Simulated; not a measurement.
# MnAl12: one candidate structure, part 2 of 2

Aim: relax MnAl12 from this start, structure listed in a database for this formula (Im-3, No. 204), and see where it ends.

DFT PBE, scalar-relativistic, plane waves, PAW. Earlier steps stand in the parts before.

## 3. Full relaxation

Contents of input.yaml:

```yaml
crystal:
  lattice:
    - [-3.70208261, 3.70208261, 3.70208261]
    - [3.70208261, -3.70208261, 3.70208261]
    - [3.70208261, 3.70208261, -3.70208261]
  atoms:
    - { symbol: Mn, position: [0.0, 0.0, 0.0] }
    - { symbol: Al, position: [0.30488384, 0.11970564, 0.8148218] }
    - { symbol: Al, position: [0.69511616, 0.88029436, 0.1851782] }
    - { symbol: Al, position: [0.69511616, 0.50993797, 0.8148218] }
    - { symbol: Al, position: [0.30488384, 0.49006203, 0.1851782] }
    - { symbol: Al, position: [0.11970564, 0.8148218, 0.30488384] }
    - { symbol: Al, position: [0.88029436, 0.1851782, 0.69511616] }
    - { symbol: Al, position: [0.50993797, 0.8148218, 0.69511616] }
    - { symbol: Al, position: [0.49006203, 0.1851782, 0.30488384] }
    - { symbol: Al, position: [0.8148218, 0.30488384, 0.11970564] }
    - { symbol: Al, position: [0.1851782, 0.69511616, 0.88029436] }
    - { symbol: Al, position: [0.8148218, 0.69511616, 0.50993797] }
    - { symbol: Al, position: [0.1851782, 0.30488384, 0.49006203] }
basis:
  ecutwfc: 420
kpoints:
  mp_grid: { grid: [8, 8, 8] }
hamiltonian:
  xc: pbe
scf:
  occupations: { method: gaussian, width: 0.1 }
output:
  forces: true
  stress: true
  eigenvalues: true
  write_density: true
  write_potential: true
  elf: true
  volumetric_format: npy
relax:
  adjacent_minimum: "off"
  f_tol: 0.01
  max_steps: 80
  cell: { stress_tol: 0.05 }
```

On the command line:

```
$ dft run input.yaml --threads 1 --pin off --max-ram 2560MiB --backend cpu --events-out ev --progress --plain --runs-dir out
```

Log:

```text
Warning: RAYON_NUM_THREADS=1 ignored (pool sized by the plan → 1); use --threads N
Engine: dft, aarch64-unknown-linux-gnu
Pseudopotentials: kind: paw
Pseudopotential: Mn, paw, valence charge 15, recommended cutoff 420 eV (normal), Mn.paw
Pseudopotential: Al, paw, valence charge 3, recommended cutoff 420 eV (normal), Al.paw
Functional definition: PBE
  parameter kappa = 0.804
  parameter beta = 0.06672455060314922
  exchange = pbe_x(kappa = kappa, mu = beta*pi^2/3)
  correlation = pbe_c(beta = beta)
Crystal: 13 atoms, lattice volume = 202.954 Å³
Basis set: ecut = 420 eV, 3997 PW (Γ), exchange–correlation on 90×90×90 points (8 copies of the dense FFT grid, shifted against one another)
Bands: 39, of which v1, the nominal top of the filled ones, is band 26 counted from 1 (25 counted from 0)
Symmetry: 24 space group operations
Space group: Im-3 (ITA 204), of the structure as read, at distance tolerance 5.9e-5 Å
k-points: 35 of 512
Non-local potential: Mn, projectors of the file, l = 0: 3, l = 1: 2, l = 2: 3, l = 3: 1
Non-local potential: Al, projectors of the file, l = 0: 2, l = 1: 2, l = 2: 1
PAW form: soft (Blöchl's): semilocal exchange-correlation on the pseudo side does not see the compensation charge
PAW one-centre angular grid: Mn, 590 points (default); XC on 64 Gauss nodes
PAW one-centre angular grid: Al, 110 points (default); XC on 64 Gauss nodes
Initial density: superposition of atomic densities (neutral atoms: chi_scale 0, normalization atom), corrected by the library's trained network
Initial wavefunctions: pseudopotential atomic-orbital guess
Functional: x = pbe(κ = 0.804, μ = 0.2195149727645171), c = pbe(β = 0.06672455060314922)
SCF iter   1: F=—  HF=-10350.085818 eV  |F-HF|=—  |Δ(HF+E_count)|=         —  Δρ=1.34e-2  dr2=5.21e-1  ethr=1.77e-3  ⟨swp⟩=7.4  Hψ=6745  notcnv=0  defer=5
preconditioner: auto → Kerker (q_TF=auto, 2.167 Å⁻¹)  [metal: Δε(μ)=0.035 eV  Ē_g=6.420 eV  σ=0.100 eV  W_gap=0.20  n_scr=42 (ndim 8)  ℏωp=17.1 eV  f_vac=0.000  D(μ)=3.16/eV (n_scr^D=12)]
SCF iter   2: F=—  HF=-10350.070177 eV  |F-HF|=—  |Δ(HF+E_count)|=   1.56e-2  Δρ=7.08e-3  dr2=1.59e-1  ethr=1.02e-3  ⟨swp⟩=1.9  Hψ=1738  notcnv=0  defer=22
SCF iter   3: F=—  HF=-10350.062726 eV  |F-HF|=—  |Δ(HF+E_count)|=   7.45e-3  Δρ=7.24e-4  dr2=8.92e-4  ethr=3.12e-4  ⟨swp⟩=1.3  Hψ=1154  notcnv=0  defer=23
SCF iter   4: F=—  HF=-10350.062610 eV  |F-HF|=—  |Δ(HF+E_count)|=   1.16e-4  Δρ=2.05e-4  dr2=1.20e-4  ethr=1.75e-6  ⟨swp⟩=2.5  Hψ=1789  notcnv=0  defer=23
SCF iter   5: F=—  HF=-10350.062601 eV  |F-HF|=—  |Δ(HF+E_count)|=   8.42e-6  Δρ=3.50e-5  dr2=5.13e-6  ethr=2.34e-7  ⟨swp⟩=1.1  Hψ=1125  notcnv=0  defer=23
SCF iter   6: F=—  HF=-10350.062565 eV  |F-HF|=—  |Δ(HF+E_count)|=   3.62e-5  Δρ=2.37e-5  dr2=1.35e-6  ethr=1.01e-8  ⟨swp⟩=2.2  Hψ=1827  notcnv=0  defer=34
SCF iter   7: F=-10350.062565 eV  HF=-10350.062565 eV  |F-HF|=1.10e-8  |Δ(HF+E_count)|=   6.58e-8  Δρ=2.59e-6  dr2=1.46e-8  ethr=1.96e-10  ⟨swp⟩=11.6  Hψ=9115  notcnv=0
SCF 1 converged in 7 iterations: F = -10350.062565 eV  dr2 = 1.46e-8
relax step   1: F+E_penalty+E_count = -10350.06256506 eV  Δ(F+E_penalty+E_count) = +0.000e0 eV  max|allowed force component| = 5.691e-2 eV/Å  Δτ_max = 0.0000 Å  P = +2.776 GPa  Ω = 202.954 Å³  (7 SCF iters, dr2 threshold 1.00e-7 eV, accepted)
Crystal: 13 atoms, lattice volume = 209.375 Å³
Basis set: ecut = 420 eV, 4093 PW (Γ), exchange–correlation on 90×90×90 points (8 copies of the dense FFT grid, shifted against one another)
Initial density: handed on by an earlier stage of this run
Initial wavefunctions: those handed on with the density
iter 1 solved again at ethr=1.15e-4 eV; its pass at ethr=3.10e-3 eV (dr2=5.85e-2 eV) is discarded
SCF iter   1: F=—  HF=-10350.112671 eV  |F-HF|=—  |Δ(HF+E_count)|=         —  Δρ=3.31e-3  dr2=5.87e-2  ethr=1.15e-4  ⟨swp⟩=1.1  Hψ=8442  notcnv=0
preconditioner: auto → Kerker (q_TF=auto, 2.156 Å⁻¹)  [metal: Δε(μ)=0.047 eV  Ē_g=6.279 eV  σ=0.100 eV  W_gap=0.26  n_scr=42 (ndim 8)  ℏωp=16.8 eV  f_vac=0.000  D(μ)=3.45/eV (n_scr^D=18)]
SCF iter   2: F=—  HF=-10350.108842 eV  |F-HF|=—  |Δ(HF+E_count)|=   3.83e-3  Δρ=2.03e-3  dr2=2.26e-2  ethr=1.15e-4  ⟨swp⟩=1.0  Hψ=1365  notcnv=0
SCF iter   3: F=—  HF=-10350.106565 eV  |F-HF|=—  |Δ(HF+E_count)|=   2.28e-3  Δρ=1.53e-4  dr2=3.85e-5  ethr=4.43e-5  ⟨swp⟩=1.0  Hψ=1366  notcnv=0
SCF iter   4: F=—  HF=-10350.106504 eV  |F-HF|=—  |Δ(HF+E_count)|=   6.04e-5  Δρ=4.85e-5  dr2=7.85e-6  ethr=7.54e-8  ⟨swp⟩=2.1  Hψ=2034  notcnv=0
iter 5 did not close the SCF: its close was put off for the readings that it lacked (scf_convergence_deferred on its scf_iter line)
SCF iter   5: F=-10350.106503 eV  HF=-10350.106504 eV  |F-HF|=9.11e-7  |Δ(HF+E_count)|=   2.08e-7  Δρ=2.06e-5  dr2=1.04e-6  ethr=1.54e-8  ⟨swp⟩=1.0  Hψ=1371  notcnv=0
SCF iter   6: F=-10350.106504 eV  HF=-10350.106504 eV  |F-HF|=1.23e-7  |Δ(HF+E_count)|=   4.80e-8  Δρ=8.50e-6  dr2=1.29e-7  ethr=2.04e-9  ⟨swp⟩=7.5  Hψ=8415  notcnv=0
SCF 2 converged in 6 iterations: F = -10350.106504 eV  dr2 = 1.29e-7
relax step   2: F+E_penalty+E_count = -10350.10650385 eV  Δ(F+E_penalty+E_count) = -4.394e-2 eV  max|allowed force component| = 3.341e-2 eV/Å  Δτ_max = 0.0039 Å  P = -0.301 GPa  Ω = 209.375 Å³  energy of the carried Pulay correction = -2.779e-3 eV  (6 SCF iters, dr2 threshold 1.30e-6 eV, accepted)
Crystal: 13 atoms, lattice volume = 208.656 Å³
iter 1 solved again at ethr=3.93e-6 eV; its pass at ethr=3.10e-3 eV (dr2=2.00e-3 eV) is discarded
SCF iter   1: F=—  HF=-10350.108726 eV  |F-HF|=—  |Δ(HF+E_count)|=         —  Δρ=7.67e-4  dr2=1.93e-3  ethr=3.93e-6  ⟨swp⟩=1.3  Hψ=6071  notcnv=0
preconditioner: auto → Kerker (q_TF=auto, 2.157 Å⁻¹)  [metal: Δε(μ)=0.046 eV  Ē_g=6.295 eV  σ=0.100 eV  W_gap=0.25  n_scr=42 (ndim 8)  ℏωp=16.9 eV  f_vac=0.000  D(μ)=3.42/eV (n_scr^D=18)]
SCF iter   2: F=—  HF=-10350.108647 eV  |F-HF|=—  |Δ(HF+E_count)|=   7.93e-5  Δρ=3.86e-4  dr2=5.55e-4  ethr=3.79e-6  ⟨swp⟩=1.0  Hψ=1365  notcnv=0
SCF iter   3: F=—  HF=-10350.108612 eV  |F-HF|=—  |Δ(HF+E_count)|=   3.49e-5  Δρ=2.50e-5  dr2=3.12e-6  ethr=1.09e-6  ⟨swp⟩=1.0  Hψ=1366  notcnv=0
SCF iter   4: F=—  HF=-10350.108531 eV  |F-HF|=—  |Δ(HF+E_count)|=   8.04e-5  Δρ=4.48e-6  dr2=7.13e-8  ethr=6.11e-9  ⟨swp⟩=2.3  Hψ=1997  notcnv=0
iter 5 did not close the SCF: its close was put off for the readings that it lacked (scf_convergence_deferred on its scf_iter line)
SCF iter   5: F=-10350.108531 eV  HF=-10350.108531 eV  |F-HF|=1.11e-9  |Δ(HF+E_count)|=   5.05e-9  Δρ=8.83e-7  dr2=1.38e-9  ethr=1.40e-10  ⟨swp⟩=2.1  Hψ=1790  notcnv=0
SCF iter   6: F=-10350.108531 eV  HF=-10350.108531 eV  |F-HF|=5.44e-10  |Δ(HF+E_count)|=  3.66e-10  Δρ=5.64e-7  dr2=5.05e-10  ethr=2.70e-12  ⟨swp⟩=4.4  Hψ=6485  notcnv=0
the search or the solves at the SCF's close seem to have found levels that the self-consistency loop had missed (the run counts 1). By its estimate they hold under 1e-12 electrons; where the run keeps them, the occupations were computed again with them
SCF 3 converged in 6 iterations: F = -10350.108531 eV  dr2 = 5.05e-10
relax step   3: F+E_penalty+E_count = -10350.10853143 eV  Δ(F+E_penalty+E_count) = -2.028e-3 eV  max|allowed force component| = 5.582e-4 eV/Å  Δτ_max = 0.0037 Å  P = -0.014 GPa  Ω = 208.656 Å³  energy of the carried Pulay correction = -2.472e-3 eV  (6 SCF iters, dr2 threshold 2.27e-7 eV, accepted)
Initial wavefunctions: pseudopotential atomic-orbital guess (no wavefunctions were taken with the density)
iter 1 solved again at ethr=3.41e-6 eV; its pass at ethr=3.10e-3 eV (dr2=1.74e-3 eV) is discarded
SCF iter   1: F=—  HF=-10350.111582 eV  |F-HF|=—  |Δ(HF+E_count)|=         —  Δρ=3.14e-5  dr2=4.36e-7  ethr=3.41e-6  ⟨swp⟩=2.1  Hψ=9050  notcnv=0
eigensolver tolerance schedule: the retry pair's looser diagonalisation over-reported the residual by 3979.73 of it (diagonalisation noise at an unbounded share of the residual, at the tolerance the schedule requests for it); recorded, not acted on — ethr = c·dr2/N_el stays at c = 1.0e-1
preconditioner: auto → Kerker (q_TF=auto, 2.157 Å⁻¹)  [metal: Δε(μ)=0.045 eV  Ē_g=6.296 eV  σ=0.100 eV  W_gap=0.24  n_scr=42 (ndim 8)  ℏωp=16.9 eV  f_vac=0.000  D(μ)=3.43/eV (n_scr^D=18)]
SCF iter   2: F=—  HF=-10350.111503 eV  |F-HF|=—  |Δ(HF+E_count)|=   7.90e-5  Δρ=1.58e-5  dr2=6.60e-8  ethr=8.56e-10  ⟨swp⟩=2.3  Hψ=2246  notcnv=0
SCF iter   3: F=—  HF=-10350.111503 eV  |F-HF|=—  |Δ(HF+E_count)|=   5.14e-7  Δρ=1.69e-6  dr2=1.56e-9  ethr=1.29e-10  ⟨swp⟩=2.1  Hψ=2076  notcnv=0
SCF iter   4: F=—  HF=-10350.111503 eV  |F-HF|=—  |Δ(HF+E_count)|=   5.52e-9  Δρ=4.60e-7  dr2=5.40e-10  ethr=3.06e-12  ⟨swp⟩=2.1  Hψ=2253  notcnv=0
iter 5 did not close the SCF: its close was put off for the readings that it lacked (scf_convergence_deferred on its scf_iter line)
SCF iter   5: F=-10350.111503 eV  HF=-10350.111503 eV  |F-HF|=1.82e-12  |Δ(HF+E_count)|=  1.33e-10  Δρ=4.40e-8  dr2=3.54e-12  ethr=1.06e-12  ⟨swp⟩=1.0  Hψ=1366  notcnv=0
SCF iter   6: F=-10350.111503 eV  HF=-10350.111503 eV  |F-HF|=0.00e0  |Δ(HF+E_count)|=    0.00e0  Δρ=1.68e-8  dr2=8.25e-13  ethr=1.00e-12  ⟨swp⟩=4.9  Hψ=5305  notcnv=0
SCF 4 converged in 6 iterations: F = -10350.111503 eV  dr2 = 8.25e-13
relax step   4: F+E_penalty+E_count = -10350.11150345 eV  Δ(F+E_penalty+E_count) = -2.972e-3 eV  max|allowed force component| = 5.111e-4 eV/Å  Δτ_max = 0.0000 Å  P = +0.010 GPa  Ω = 208.656 Å³  stress off target by 9.87e-3 GPa  SCF on the basis re-selected at this cell (its energy is not comparable with the rows above)  (6 SCF iters)
basis re-selected at this cell: Δ(F+E_penalty+E_count) = -2.972e-3 eV, ΔP = +0.024 GPa vs the last step (what re-selecting the basis moved, of the pressure what is left beyond the Pulay correction that the steps carried, after the strain that the cell walked since its last selection, with what the two solves' SCF thresholds leave and, on support functions, any second-order correction that the steps lacked; it is no measure of the basis error at this ecutwfc). This SCF's stress stands 9.87e-3 GPa from its target on what of the cell is left free (relax.cell.stress_tol is 5.00e-2 GPa) and its largest allowed force component is 5.11e-4 eV/Å (relax.f_tol is 1.00e-2 eV/Å): within both
SCF converged after 6 iterations
Free energy (F): -10350.111503 eV
Harris-Foulkes:  -10350.111503 eV  (|F-HF|=0.00e0)
Internal energy: -10350.094373 eV  (E = F + TS)
E sigma→0 (E₀):  -10350.102938 eV
Entropy (-TS):   -0.017131 eV (-1.318 meV/atom)
Fermi energy:    8.390851 eV
--- Per-component energies (eV) ---
  E_band       = -185.593304
  E_kinetic    = 586.129528
  E_local      = -3354.029892  (includes V_loc(G=0)·N_el)
  E_nonlocal   = 363.455425
  E_hartree    = 1529.312406
  E_xc         = -592.846000
  E_vxc        = -496.181821  (∫ρ·V_xc dr)
  E_paw        = -6908.759049  (= ΣΔE_a)
  E_vpaw       = -343.591268  (= ΣTr[D̂ρ^β])
  E_aug_tail   = -0.000033  (compensation charges beyond the density's cutoff)
  E_ewald      = -1973.356759
  E_smearing   = -0.017131  (= −TS)
  E_closure    = -0.000000  (closes the sum)
  Σ components = -10350.111503   (vs F -10350.111503, Δ=0.00e0)
--- Forces (eV/Å), atoms counted from 1 ---
  atom   1  Mn    -0.00000000     0.00000000     0.00000000
  atom   2  Al    -0.00004887    -0.00000000    -0.00051110
  atom   3  Al     0.00004887    -0.00000000     0.00051110
  atom   4  Al    -0.00004887    -0.00000000     0.00051110
  atom   5  Al     0.00004887    -0.00000000    -0.00051110
  atom   6  Al     0.00000000    -0.00051110    -0.00004887
  atom   7  Al    -0.00000000     0.00051110     0.00004887
  atom   8  Al     0.00000000     0.00051110    -0.00004887
  atom   9  Al     0.00000000    -0.00051110     0.00004887
  atom  10  Al    -0.00051110    -0.00004887     0.00000000
  atom  11  Al     0.00051110     0.00004887    -0.00000000
  atom  12  Al     0.00051110    -0.00004887     0.00000000
  atom  13  Al    -0.00051110     0.00004887    -0.00000000
  max |Σ_I F_I| component: 9.43e-18 eV/Å
--- Stress (GPa, compression-positive) ---
        0.009872       0.000000       0.000000
        0.000000       0.009872      -0.000000
       -0.000000      -0.000000       0.009872
  P = ⅓ Tr σ = 0.0099 GPa (0.099 kbar)
--- Band table (eV; the first three rows and the last of 35) ---
  k-point 0: bands = ["-70.3780", "-39.1554", "-39.1554", "-39.1554", "-2.4973", "2.1594", "2.1594", "2.1594", "2.4524", "2.4524", "2.4524", "2.7670", "2.7670", "2.7670", "3.2293", "3.2293", "3.5837", "6.5386", "6.5386", "7.4197", "7.4197", "7.4197", "7.5502", "7.5502", "7.5502", "8.6305", "9.6059", "9.6059", "11.4158", "11.4158", "11.4776", "12.1117", "12.1117", "12.1117", "12.2279", "12.2279", "12.2279", "12.8085", "12.8085"]
  k-point 1: bands = ["-70.3780", "-39.1554", "-39.1554", "-39.1554", "-2.4147", "1.3819", "1.7619", "1.8382", "2.2772", "2.3288", "2.7133", "2.7860", "2.9893", "3.2403", "3.6652", "3.8780", "4.1494", "6.0475", "6.2704", "7.1221", "7.3259", "7.5375", "7.5526", "7.6426", "7.6901", "9.1430", "9.7860", "9.9063", "10.4770", "10.6651", "11.1625", "11.2531", "11.6561", "11.6990", "11.9028", "12.1562", "12.6276", "12.6914", "12.7300"]
  k-point 2: bands = ["-70.3780", "-39.1554", "-39.1554", "-39.1554", "-2.1674", "0.4059", "1.3908", "1.4714", "1.9583", "1.9793", "2.9068", "3.0389", "3.7720", "4.0602", "4.3631", "4.6578", "5.2384", "5.4161", "5.5700", "7.0916", "7.1371", "7.4792", "7.4939", "7.8025", "7.8364", "9.1308", "9.3632", "9.5567", "9.7913", "10.1379", "10.7315", "10.9827", "11.1277", "11.3101", "11.4191", "12.0017", "12.3872", "12.7901", "12.8439"]
  k-point 34: bands = ["-70.3780", "-39.1554", "-39.1554", "-39.1554", "-0.1318", "-0.1318", "-0.1318", "0.2799", "0.4590", "0.4590", "4.5656", "4.6327", "4.6327", "4.6327", "5.1842", "5.1842", "5.1842", "6.8196", "6.8196", "6.8846", "7.4421", "7.4421", "7.4421", "9.7484", "9.7484", "9.7484", "9.9047", "9.9047", "9.9047", "9.9838", "9.9838", "9.9838", "10.6477", "10.6477", "10.6477", "10.7271", "10.7271", "10.8491", "10.8491"]
--- Relaxed structure (3 steps of the walk, 3 accepted, 1 SCFs on fresh bases) ---
  F+E_penalty+E_count = -10350.11150345 eV   max|allowed force component| = 5.111e-4 eV/Å   (the final SCF, on the basis selected at the relaxed cell)
  cell:  # Å, volume = 208.6564 Å³
    - [-3.7364332483688254, 3.7364332483688254, 3.7364332483688254]
    - [3.7364332483688254, -3.7364332483688254, 3.7364332483688254]
    - [3.7364332483688254, 3.7364332483688254, -3.7364332483688254]
  atoms:
    - { symbol: Mn, position: [-2.0275114931280288e-20, 2.4780696027120995e-20, -1.8022324383359247e-20] }
    - { symbol: Al, position: [0.3048508985126853, 0.11915290014112442, 0.814302001628439] }
    - { symbol: Al, position: [0.6951491014873147, 0.8808470998588755, 0.18569799837156087] }
    - { symbol: Al, position: [0.6951491014873146, 0.5094511031157537, 0.814302001628439] }
    - { symbol: Al, position: [0.30485089851268526, 0.4905488968842461, 0.18569799837156084] }
    - { symbol: Al, position: [0.1191529001411244, 0.814302001628439, 0.3048508985126853] }
    - { symbol: Al, position: [0.8808470998588755, 0.1856979983715609, 0.6951491014873147] }
    - { symbol: Al, position: [0.5094511031157537, 0.814302001628439, 0.6951491014873146] }
    - { symbol: Al, position: [0.49054889688424613, 0.1856979983715609, 0.3048508985126853] }
    - { symbol: Al, position: [0.8143020016284392, 0.30485089851268543, 0.11915290014112442] }
    - { symbol: Al, position: [0.1856979983715609, 0.6951491014873147, 0.8808470998588755] }
    - { symbol: Al, position: [0.814302001628439, 0.6951491014873146, 0.5094511031157537] }
    - { symbol: Al, position: [0.1856979983715608, 0.3048508985126853, 0.49054889688424613] }
```

Run time: 54 s. Hardware: 1 thread of Arm Neoverse V2, shared host; peak memory 0.56 GiB.

Relaxation path:

```
step  E - E(step 1) (eV/cell)  largest force component (eV/Å)  pressure (GPa)  volume (Å³)
   1                   0.0000                          0.0569            2.78       202.95
   2                  -0.0439                          0.0334           -0.30       209.38
   3                  -0.0460                          0.0006           -0.01       208.66
   4                  -0.0489                          0.0005            0.01       208.66
```

Step 1 is the start. Step 4 repeats the geometry before it on a plane-wave basis chosen anew for that cell, so its energy need not be comparable with the rows above.

Lengths and angles in the start's conventional setting:

|  | before | after | change |
| --- | --- | --- | --- |
| a (Å) | 7.404 | 7.473 | +0.9 % |
| b (Å) | 7.404 | 7.473 | +0.9 % |
| c (Å) | 7.404 | 7.473 | +0.9 % |
| volume (Å³/atom) | 15.61 | 16.05 | +2.8 % |
| shortest distance (Å) | 2.641 | 2.667 | +1.0 % |
| space group (0.01 Å) | Im-3 | Im-3 | same |

Forces and stress were held to the start's 24 operations: a distortion of lower symmetry was not tested.

Axes a, b and c in the maps are those of this run's conventional cell (a, b, c = 7.473, 7.473, 7.473 Å).

Density in a lattice plane of the grid's cell (edges 7.47 and 7.47 Å, at 0.000 of the third edge), which holds Mn and Al.

Ten even steps from '0' (0.07 e/Å³) to '9' (28.38 e/Å³):
```
420000000000000000000002
000000000000000000000000
000000000000000000000000
000000000000000000000000
000000000000000000000000
000000000000000000000000
000000000000000000000000
000000000000000000000000
000000000000000000000000
000000000000000000000000
000000000000000000000000
000000000000000000000000
000000000000000000000000
000000000000000000000000
000000000000000000000000
000000000000000000000000
000000000000000000000000
000000000000000000000000
420000000000000000000002
951000000000000000000015
```
Columns run along the first of these edges and rows up along the second, over one cell in 24 and 20 even steps from the bottom left corner. Atoms in the plane (fractional): Mn at (0.00, 0.00), Al at (0.81, 0.30), Al at (0.19, 0.70), Al at (0.81, 0.70), Al at (0.19, 0.30).

ELF in the same plane.

Values, 12 rows by 12 columns:
```
0.46 0.21 0.42 0.60 0.45 0.24 0.16 0.24 0.45 0.60 0.42 0.21
0.30 0.49 0.61 0.53 0.36 0.20 0.14 0.20 0.36 0.53 0.61 0.49
0.68 0.59 0.05 0.15 0.59 0.47 0.39 0.47 0.59 0.15 0.04 0.59
0.59 0.37 0.12 0.09 0.71 0.66 0.64 0.66 0.71 0.09 0.13 0.36
0.35 0.51 0.52 0.43 0.40 0.42 0.49 0.42 0.40 0.43 0.52 0.51
0.24 0.49 0.64 0.39 0.14 0.16 0.24 0.16 0.14 0.39 0.64 0.49
0.35 0.51 0.52 0.43 0.40 0.42 0.49 0.42 0.40 0.43 0.52 0.51
0.59 0.36 0.13 0.09 0.71 0.66 0.64 0.66 0.71 0.09 0.12 0.37
0.68 0.59 0.04 0.15 0.59 0.47 0.39 0.47 0.59 0.15 0.05 0.59
0.30 0.49 0.61 0.53 0.36 0.20 0.14 0.20 0.36 0.53 0.61 0.49
0.46 0.21 0.42 0.60 0.45 0.24 0.16 0.24 0.45 0.60 0.42 0.21
0.91 0.46 0.30 0.68 0.59 0.35 0.24 0.35 0.59 0.68 0.30 0.46
```
Columns run along the first of these edges and rows up along the second, over one cell in 12 and 12 even steps from the bottom left corner. Atoms in the plane (fractional): Mn at (0.00, 0.00), Al at (0.81, 0.30), Al at (0.19, 0.70), Al at (0.81, 0.70), Al at (0.19, 0.30).

Both are smooth fields of the valence electrons: close to the nuclei they are not physical.

The highest ELF values outside the cores: 0.77 on the Al–Al line, 1.2 Å from Al; 0.63 beside Al, off the lines to its neighbours, 1.1 Å from Al.

## 4. Results

What follows sums up all 2 parts. Changes of volume or cell count from the first structure of part 1.

Formation energies count from the elements, computed with the same settings in runs not shown here.

| quantity | value |
| --- | --- |
| cell (conventional) | a = 7.473 Å, b = 7.473 Å, c = 7.473 Å, α = 90.00°, β = 90.00°, γ = 90.00° |
| space group | Im-3 (No. 204) |
| volume | 16.05 Å³/atom |
| gap on the mesh | none (metal) |
| formation energy from the elements | -0.092 eV/atom |

**Reading.** The space group stayed Im-3, and from the first guess the volume went from 15.61 to 16.05 Å³/atom. With -0.09 eV/atom it lies under the elements, which doesn't yet make it stable against other compounds of them. A spin-polarised run here lost its starting moments, which speaks against magnetism, though one start doesn't rule it out.
